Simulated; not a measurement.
# Ca3SiO: properties at the relaxed cell, part 4 of 4

The task, for Ca3SiO: fit an equation of state.

DFT PBE, scalar-relativistic, plane waves, PAW. The steps go on from the part before.

**6. Volume × 1.06**

Input file input.yaml:

```yaml
crystal:
  lattice:
    - [-3.3983221951, 4.806356246, 3.4125346641]
    - [3.3983221951, -4.806356246, 3.4125346641]
    - [3.3983221951, 4.806356246, -3.4125346641]
  atoms:
    - { symbol: Ca, position: [0.7068607062, 0.4568607062, 0.25] }
    - { symbol: Ca, position: [0.2931392938, 0.5431392938, 0.75] }
    - { symbol: Ca, position: [0.7720635098, 0.0, 0.2720635098] }
    - { symbol: Ca, position: [0.2279364902, 0.5, 0.2279364902] }
    - { symbol: Ca, position: [0.2279364902, 0.0, 0.7279364902] }
    - { symbol: Ca, position: [0.7720635098, 0.5, 0.7720635098] }
    - { symbol: Si, position: [0.7512576942, 0.0012576942, 0.75] }
    - { symbol: Si, position: [0.2487423058, 0.9987423058, 0.25] }
    - { symbol: O, position: [0.0, 0.5, 0.5] }
    - { symbol: O, position: [0.5, 0.5, 0.0] }
basis:
  ecutwfc: 420
kpoints:
  mp_grid: { grid: [8, 8, 8] }
hamiltonian:
  xc: pbe
scf:
  occupations: { method: gaussian, width: 0.01 }
output:
  forces: true
  stress: true
  eigenvalues: true
  write_density: true
  write_potential: true
  elf: true
  volumetric_format: npy
relax:
  adjacent_minimum: "off"
  f_tol: 0.01
  max_steps: 30
  cell: { stress_tol: 0.1, fix: [volume] }
```

Run with:

```console
dft run input.yaml --threads 2 --pin off --max-ram 5120MiB --backend cpu --events-out ev --progress --plain --runs-dir out
```

The program printed, cut to the lines that bear on the results:

```text
[...]
relax step   6: F+E_penalty+E_count = -13317.33501179 eV  Δ(F+E_penalty+E_count) = +3.467e-6 eV  max|allowed force component| = 6.872e-4 eV/Å  Δτ_max = 0.0000 Å  P = -3.036 GPa  Ω = 222.955 Å³  fix = [volume]  reactions: volume -3.036 GPa  stress off target by 2.09e-2 GPa on what of the [...]
SCF converged after 4 iterations
Free energy (F): -13317.335012 eV
[...]
E sigma→0 (E₀):  -13317.335012 eV
[...]
    - { symbol: Ca, position: [0.2249747433352405, -2.7755575615628914e-17, 0.7249747433352405] }
    - { symbol: Ca, position: [0.7750252566647593, 0.5, 0.7750252566647593] }
    - { symbol: Si, position: [0.7523769002381341, 0.002376900238134237, 0.7499999999999999] }
    - { symbol: Si, position: [0.24762309976186583, 0.9976230997618658, 0.25] }
    - { symbol: O, position: [1.3293063065597373e-19, 0.5, 0.5] }
    - { symbol: O, position: [0.49999999999999994, 0.49999999999999994, 9.023069593626798e-21] }
```

It took 3.4 min on 2 threads of Arm Neoverse V1, shared host; peak memory 1 GiB.

Axes a, b and c in the maps are those of this run's conventional cell (a, b, c = 6.796, 9.619, 6.822 Å).

Density in a lattice plane of the grid's cell (edges 9.62 and 6.82 Å, at 0.000 of the third edge), which holds Ca and Si and O.

Ten even steps from ' ' (0.05 e/Å³) to '@' (7.42 e/Å³):
```
                                                
                                                
                                                
                                                
                                  ..--..        
==::        ..        ::==::    ..++%%++..    ::
@@++..  ..==##==..  ..++@@++..  ..==##==..  ..++
==::    ..++%%++..    ::==::        ..        ::
          ..--..                                
                                                
                                                
                                                
                                                
                                                
```
Columns run along the first of these edges and rows up along the second, over one cell in 24 and 14 even steps from the bottom left corner. Atoms in the plane (fractional): Ca at (0.25, 0.45), Ca at (0.75, 0.55), Si at (0.75, 0.00), Si at (0.25, 1.00), O at (0.50, 0.50), O at (0.00, 0.50).

ELF in the same plane.

Ten even steps from '0' (0.04) to '9' (0.85):
```
247996469974247996469974
015899999851026899999862
001589998510003666666630
100145554100110000100001
763000000036763038993036
997116861179997079997079
288169996188288169996188
997079997079997116861179
763039983036763000000036
110000100001100145554100
003666666630001589998510
026899999862015899999851
247996469974247996469974
347984548974347984548974
```
Columns run along the first of these edges and rows up along the second, over one cell in 24 and 14 even steps from the bottom left corner. Atoms in the plane (fractional): Ca at (0.25, 0.45), Ca at (0.75, 0.55), Si at (0.75, 0.00), Si at (0.25, 1.00), O at (0.50, 0.50), O at (0.00, 0.50).

Both are smooth fields of the valence electrons: close to the nuclei they are not physical.

The highest ELF values outside the cores: 0.83 beside Si, off the lines to its neighbours, 1.1 Å from Si; 0.83 in the shell around O, 0.6 Å from O; 0.82 in the shell around Si, 1.1 Å from Si.

**7. Point at V/V0 = 0.91**

Input file input.yaml:

```yaml
crystal:
  lattice:
    - [-3.2312067766, 4.5665286837, 3.2429642954]
    - [3.2312067766, -4.5665286837, 3.2429642954]
    - [3.2312067766, 4.5665286837, -3.2429642954]
  atoms:
    - { symbol: Ca, position: [0.7113943902, 0.4613943902, 0.25] }
    - { symbol: Ca, position: [0.2886056098, 0.5386056098, 0.75] }
    - { symbol: Ca, position: [0.769620963, 0.0, 0.269620963] }
    - { symbol: Ca, position: [0.230379037, 0.5, 0.230379037] }
    - { symbol: Ca, position: [0.230379037, 0.0, 0.730379037] }
    - { symbol: Ca, position: [0.769620963, 0.5, 0.769620963] }
    - { symbol: Si, position: [0.7509754992, 0.0009754992, 0.75] }
    - { symbol: Si, position: [0.2490245008, 0.9990245008, 0.25] }
    - { symbol: O, position: [0.0, 0.5, 0.5] }
    - { symbol: O, position: [0.5, 0.5, 0.0] }
basis:
  ecutwfc: 420
kpoints:
  mp_grid: { grid: [8, 8, 8] }
hamiltonian:
  xc: pbe
scf:
  occupations: { method: gaussian, width: 0.01 }
output:
  forces: true
  stress: true
  eigenvalues: true
relax:
  adjacent_minimum: "off"
  f_tol: 0.01
  max_steps: 30
  cell: { stress_tol: 0.1, fix: [volume] }
```

Run with:

```console
dft run input.yaml --threads 2 --pin off --max-ram 5120MiB --backend cpu --events-out ev --progress --plain --runs-dir out
```

The program printed, cut to the lines that bear on the results:

```text
[...]
relax step   7: F+E_penalty+E_count = -13317.08652512 eV  Δ(F+E_penalty+E_count) = -7.217e-6 eV  max|allowed force component| = 7.588e-5 eV/Å  Δτ_max = 0.0000 Å  P = +6.852 GPa  Ω = 191.405 Å³  fix = [volume]  reactions: volume +6.852 GPa  stress off target by 4.55e-3 GPa on what of the [...]
SCF converged after 3 iterations
Free energy (F): -13317.086525 eV
[...]
E sigma→0 (E₀):  -13317.086523 eV
[...]
    - { symbol: Ca, position: [0.23249828734426634, 0.0, 0.7324982873442663] }
    - { symbol: Ca, position: [0.767501712655734, 0.5, 0.767501712655734] }
    - { symbol: Si, position: [0.7504863310576881, 0.0004863310576880695, 0.7500000000000001] }
    - { symbol: Si, position: [0.24951366894231186, 0.999513668942312, 0.2500000000000001] }
    - { symbol: O, position: [2.349678360313329e-20, 0.5, 0.5] }
    - { symbol: O, position: [0.49999999999999994, 0.49999999999999994, 9.496948317487158e-21] }
```

It took 2.9 min on 2 threads of Arm Neoverse V1, shared host; peak memory 0.9 GiB.

**8. Changed: symmetry.detect false, mp_grid.shift [0.5, 0.5, 0.5]**

Input file input.yaml:

```yaml
crystal:
  lattice:
    - [-3.2301708548, 4.5676097606, 3.2432365185]
    - [3.2301708548, -4.5676097606, 3.2432365185]
    - [3.2301708548, 4.5676097606, -3.2432365185]
  atoms:
    - { symbol: Ca, position: [0.7153724952, 0.4653724952, 0.25] }
    - { symbol: Ca, position: [0.2846275048, 0.5346275048, 0.75] }
    - { symbol: Ca, position: [0.7675017127, 0.0, 0.2675017127] }
    - { symbol: Ca, position: [0.2324982873, 0.5, 0.2324982873] }
    - { symbol: Ca, position: [0.2324982873, 0.0, 0.7324982873] }
    - { symbol: Ca, position: [0.7675017127, 0.5, 0.7675017127] }
    - { symbol: Si, position: [0.7504863311, 0.0004863311, 0.75] }
    - { symbol: Si, position: [0.2495136689, 0.9995136689, 0.25] }
    - { symbol: O, position: [0.0, 0.5, 0.5] }
    - { symbol: O, position: [0.5, 0.5, 0.0] }
  symmetry: { detect: false }
basis:
  ecutwfc: 420
kpoints:
  mp_grid: { grid: [8, 8, 8], shift: [0.5, 0.5, 0.5] }
hamiltonian:
  xc: pbe
scf:
  occupations: { method: gaussian, width: 0.01 }
output:
  forces: true
  eigenvalues: true
  stress: true
```

Run with:

```console
dft run input.yaml --threads 2 --pin off --max-ram 5120MiB --backend cpu --events-out ev --progress --plain --runs-dir out
```

The program printed, cut to the lines that bear on the results:

```text
Warning: RAYON_NUM_THREADS=2 ignored (pool sized by the plan → 2); use --threads N
[...]
[... 5 set-up lines as earlier in the session ...]
[...]
Crystal: 10 atoms, lattice volume = 191.405 Å³
[...]
  atom   5  Ca     0.00001102    -0.00121734     0.00001178
  atom   6  Ca     0.00001118     0.00121771    -0.00001161
  atom   7  Si     0.00000010    -0.00000049     0.00006528
  atom   8  Si    -0.00000019     0.00000038    -0.00006536
[...]
--- Stress (GPa, compression-positive) ---
        6.856604       0.000000       0.000000
        0.000000       6.864026      -0.000000
        0.000000      -0.000000       6.860435
  P = ⅓ Tr σ = 6.8604 GPa (68.604 kbar)
--- Band table (eV; the first three rows and the last of 256) ---
[...]
```

Wall time 1.8 min (2 threads of Arm Neoverse V1, shared host); peak memory 1.6 GiB.

```csv
run,ending,energy change,pressure (GPa),gap (eV),force (eV/Å),cycles,time
step 7,converged,0,6.9,0.03,0.00,-,2.9 min
variant,converged,0.0 meV/atom,6.9,0.05,0.00,7,1.8 min
```

Changing the use of symmetry and k-point mesh moves the energy by 0.0 meV/atom, and the gap on the mesh goes from 0.03 to 0.05 eV. Sampling errors of the energy have no fixed sign. A gap read on a mesh depends on which points the mesh holds, and a coarse mesh shifts the density too.

**9. The cell scaled to 1.10 of its volume**

Input file input.yaml:

```yaml
crystal:
  lattice:
    - [-3.4401836626, 4.8690706327, 3.4531599651]
    - [3.4401836626, -4.8690706327, 3.4531599651]
    - [3.4401836626, 4.8690706327, -3.4531599651]
  atoms:
    - { symbol: Ca, position: [0.7016271202, 0.4516271202, 0.25] }
    - { symbol: Ca, position: [0.2983728798, 0.5483728798, 0.75] }
    - { symbol: Ca, position: [0.7750252567, 0.0, 0.2750252567] }
    - { symbol: Ca, position: [0.2249747433, 0.5, 0.2249747433] }
    - { symbol: Ca, position: [0.2249747433, 0.0, 0.7249747433] }
    - { symbol: Ca, position: [0.7750252567, 0.5, 0.7750252567] }
    - { symbol: Si, position: [0.7523769002, 0.0023769002, 0.75] }
    - { symbol: Si, position: [0.2476230998, 0.9976230998, 0.25] }
    - { symbol: O, position: [0.0, 0.5, 0.5] }
    - { symbol: O, position: [0.5, 0.5, 0.0] }
basis:
  ecutwfc: 420
kpoints:
  mp_grid: { grid: [8, 8, 8] }
hamiltonian:
  xc: pbe
scf:
  occupations: { method: gaussian, width: 0.01 }
output:
  forces: true
  stress: true
  eigenvalues: true
relax:
  adjacent_minimum: "off"
  f_tol: 0.01
  max_steps: 30
  cell: { stress_tol: 0.1, fix: [volume] }
```

Run with:

```console
dft run input.yaml --threads 2 --pin off --max-ram 5120MiB --backend cpu --events-out ev --progress --plain --runs-dir out
```

The program printed, cut to the lines that bear on the results:

```text
[...]
relax step   5: F+E_penalty+E_count = -13317.13325408 eV  Δ(F+E_penalty+E_count) = +7.839e-7 eV  max|allowed force component| = 3.064e-3 eV/Å  Δτ_max = 0.0000 Å  P = -4.596 GPa  Ω = 231.369 Å³  fix = [volume]  reactions: volume -4.596 GPa  stress off target by 2.87e-2 GPa on what of the [...]
SCF converged after 4 iterations
Free energy (F): -13317.133254 eV
[...]
E sigma→0 (E₀):  -13317.133254 eV
[...]
    - { symbol: Ca, position: [0.2231420233038956, -8.326672684688674e-17, 0.7231420233038957] }
    - { symbol: Ca, position: [0.7768579766961046, 0.5, 0.7768579766961045] }
    - { symbol: Si, position: [0.7531083634398725, 0.0031083634398724096, 0.7500000000000001] }
    - { symbol: Si, position: [0.24689163656012772, 0.9968916365601277, 0.24999999999999997] }
    - { symbol: O, position: [6.824614890238088e-21, 0.49999999999999994, 0.49999999999999994] }
    - { symbol: O, position: [0.5, 0.5, 1.7813702109049786e-20] }
```

It took 2.7 min on 2 threads of Arm Neoverse V1, shared host; peak memory 1 GiB.

**10. Changing settings: ecutwfc 36.7 Ry, mixing.algorithm anderson, mixing.beta 0.9, accuracy medium**

Input file input.yaml:

```yaml
crystal:
  lattice:
    - [-3.4397220366, 4.87140147, 3.4519709267]
    - [3.4397220366, -4.87140147, 3.4519709267]
    - [3.4397220366, 4.87140147, -3.4519709267]
  atoms:
    - { symbol: Ca, position: [0.6985156217, 0.4485156217, 0.25] }
    - { symbol: Ca, position: [0.3014843783, 0.5514843783, 0.75] }
    - { symbol: Ca, position: [0.7768579767, 0.0, 0.2768579767] }
    - { symbol: Ca, position: [0.2231420233, 0.5, 0.2231420233] }
    - { symbol: Ca, position: [0.2231420233, 0.0, 0.7231420233] }
    - { symbol: Ca, position: [0.7768579767, 0.5, 0.7768579767] }
    - { symbol: Si, position: [0.7531083634, 0.0031083634, 0.75] }
    - { symbol: Si, position: [0.2468916366, 0.9968916366, 0.25] }
    - { symbol: O, position: [0.0, 0.5, 0.5] }
    - { symbol: O, position: [0.5, 0.5, 0.0] }
basis:
  ecutwfc: "36.7 Ry"
kpoints:
  mp_grid: { grid: [8, 8, 8] }
hamiltonian:
  xc: pbe
scf:
  occupations: { method: gaussian, width: 0.01 }
  mixing: { algorithm: anderson, beta: 0.9 }
output:
  forces: true
  eigenvalues: true
  stress: true
accuracy: medium
```

Run with:

```console
dft run input.yaml --threads 2 --pin off --max-ram 5120MiB --backend cpu --events-out ev --progress --plain --runs-dir out
```

The program printed, cut to the lines that bear on the results:

```text
Warning: RAYON_NUM_THREADS=2 ignored (pool sized by the plan → 2); use --threads N
[...]
[... 5 set-up lines as earlier in the session ...]
[...]
Crystal: 10 atoms, lattice volume = 231.369 Å³
[...]
  atom   5  Ca     0.00000000    -0.00018722     0.00000000
  atom   6  Ca    -0.00000000     0.00018722     0.00000000
  atom   7  Si     0.00000000     0.00000000     0.00096672
  atom   8  Si     0.00000000     0.00000000    -0.00096672
[...]
--- Stress (GPa, compression-positive) ---
       -4.609278       0.000000       0.000000
        0.000000      -4.564653       0.000000
        0.000000       0.000000      -4.606442
  P = ⅓ Tr σ = -4.5935 GPa (-45.935 kbar)
--- Band table (eV; the first three rows and the last of 95) ---
[...]
```

Run time: 45 s. Hardware: 2 threads of Arm Neoverse V1, shared host; peak memory 1.2 GiB.

```csv
run,ending,energy change,pressure (GPa),gap (eV),force (eV/Å),cycles,time
step 9,converged,0,-4.6,0.31,0.00,-,2.7 min
variant,converged,-1.2 meV/atom,-4.6,0.31,0.00,6,45 s
```

Changing the cutoff, mixing and accuracy level moves the energy by -1.2 meV/atom.

**11. Volume × 0.88**

Input file input.yaml:

```yaml
crystal:
  lattice:
    - [-3.1942770965, 4.5168543399, 3.2071975742]
    - [3.1942770965, -4.5168543399, 3.2071975742]
    - [3.1942770965, 4.5168543399, -3.2071975742]
  atoms:
    - { symbol: Ca, position: [0.7153724952, 0.4653724952, 0.25] }
    - { symbol: Ca, position: [0.2846275048, 0.5346275048, 0.75] }
    - { symbol: Ca, position: [0.7675017127, 0.0, 0.2675017127] }
    - { symbol: Ca, position: [0.2324982873, 0.5, 0.2324982873] }
    - { symbol: Ca, position: [0.2324982873, 0.0, 0.7324982873] }
    - { symbol: Ca, position: [0.7675017127, 0.5, 0.7675017127] }
    - { symbol: Si, position: [0.7504863311, 0.0004863311, 0.75] }
    - { symbol: Si, position: [0.2495136689, 0.9995136689, 0.25] }
    - { symbol: O, position: [0.0, 0.5, 0.5] }
    - { symbol: O, position: [0.5, 0.5, 0.0] }
basis:
  ecutwfc: 420
kpoints:
  mp_grid: { grid: [8, 8, 8] }
hamiltonian:
  xc: pbe
scf:
  occupations: { method: gaussian, width: 0.01 }
output:
  forces: true
  stress: true
  eigenvalues: true
relax:
  adjacent_minimum: "off"
  f_tol: 0.01
  max_steps: 30
  cell: { stress_tol: 0.1, fix: [volume] }
```

Run with:

```console
dft run input.yaml --threads 2 --pin off --max-ram 5120MiB --backend cpu --events-out ev --progress --plain --runs-dir out
```

The program printed, cut to the lines that bear on the results:

```text
[...]
relax step   2: F+E_penalty+E_count = -13316.75659681 eV  Δ(F+E_penalty+E_count) = -6.075e-10 eV  max|allowed force component| = 6.872e-3 eV/Å  Δτ_max = 0.0000 Å  P = +9.984 GPa  Ω = 185.095 Å³  fix = [volume]  reactions: volume +9.984 GPa  stress off target by 3.31e-2 GPa on what of the [...]
SCF converged after 4 iterations
Free energy (F): -13316.756597 eV
[...]
E sigma→0 (E₀):  -13316.756594 eV
[...]
    - { symbol: Ca, position: [0.2324982873, 0.5, 0.2324982873] }
    - { symbol: Ca, position: [0.2324982873, 5.551115123125783e-17, 0.7324982873000001] }
    - { symbol: Ca, position: [0.7675017127, 0.5, 0.7675017127] }
    - { symbol: Si, position: [0.7504863311000001, 0.00048633110000003094, 0.75] }
    - { symbol: Si, position: [0.24951366890000012, 0.9995136689000002, 0.25] }
    - { symbol: O, position: [0.0, 0.5, 0.5] }
    - { symbol: O, position: [0.5, 0.5, 0.0] }
```

Run time: 55 s. Hardware: 2 threads of Arm Neoverse V1, shared host; peak memory 0.87 GiB.

**12. Energy against volume**

```csv
volume (Å³/atom),energy above the lowest point (meV/atom),pressure (GPa),gap on the mesh (eV)
18.509,70.4,9.98,0.02
19.140,37.4,6.85,0.03
19.771,15.8,4.21,0.01
20.403,3.8,1.95,0.08
21.034,0.0,0.02,0.13
21.665,3.3,-1.65,0.17
22.296,12.5,-3.04,0.24
23.137,32.7,-4.60,0.31
```

**13. Outcome**

This closing draws on all 4 parts.

| quantity | value |
| --- | --- |
| equilibrium volume of the fit | 21.04 Å³/atom |
| bulk modulus | 59 GPa |
| its pressure derivative | 4.3 |
| step 5, run with ecutwfc 36.7 Ry, occupations.width 0.2 (against step 4) | -1.2 meV/atom |
| step 8, run with symmetry.detect false, mp_grid.shift [0.5, 0.5, 0.5] (against step 7) | 0.0 meV/atom; the gap on the mesh goes from 0.03 to 0.05 eV |
| step 10, run with ecutwfc 36.7 Ry, mixing.algorithm anderson, mixing.beta 0.9, accuracy medium (against step 9) | -1.2 meV/atom |

In words: The fit puts the minimum at 21.04 Å³/atom with B = 59 GPa and B' = 4.3. The gap on the mesh goes from 0.02 eV at the smallest volume to 0.31 eV at the largest. The final runs have no spin polarisation, so no magnetic state was tried and one may lie lower.
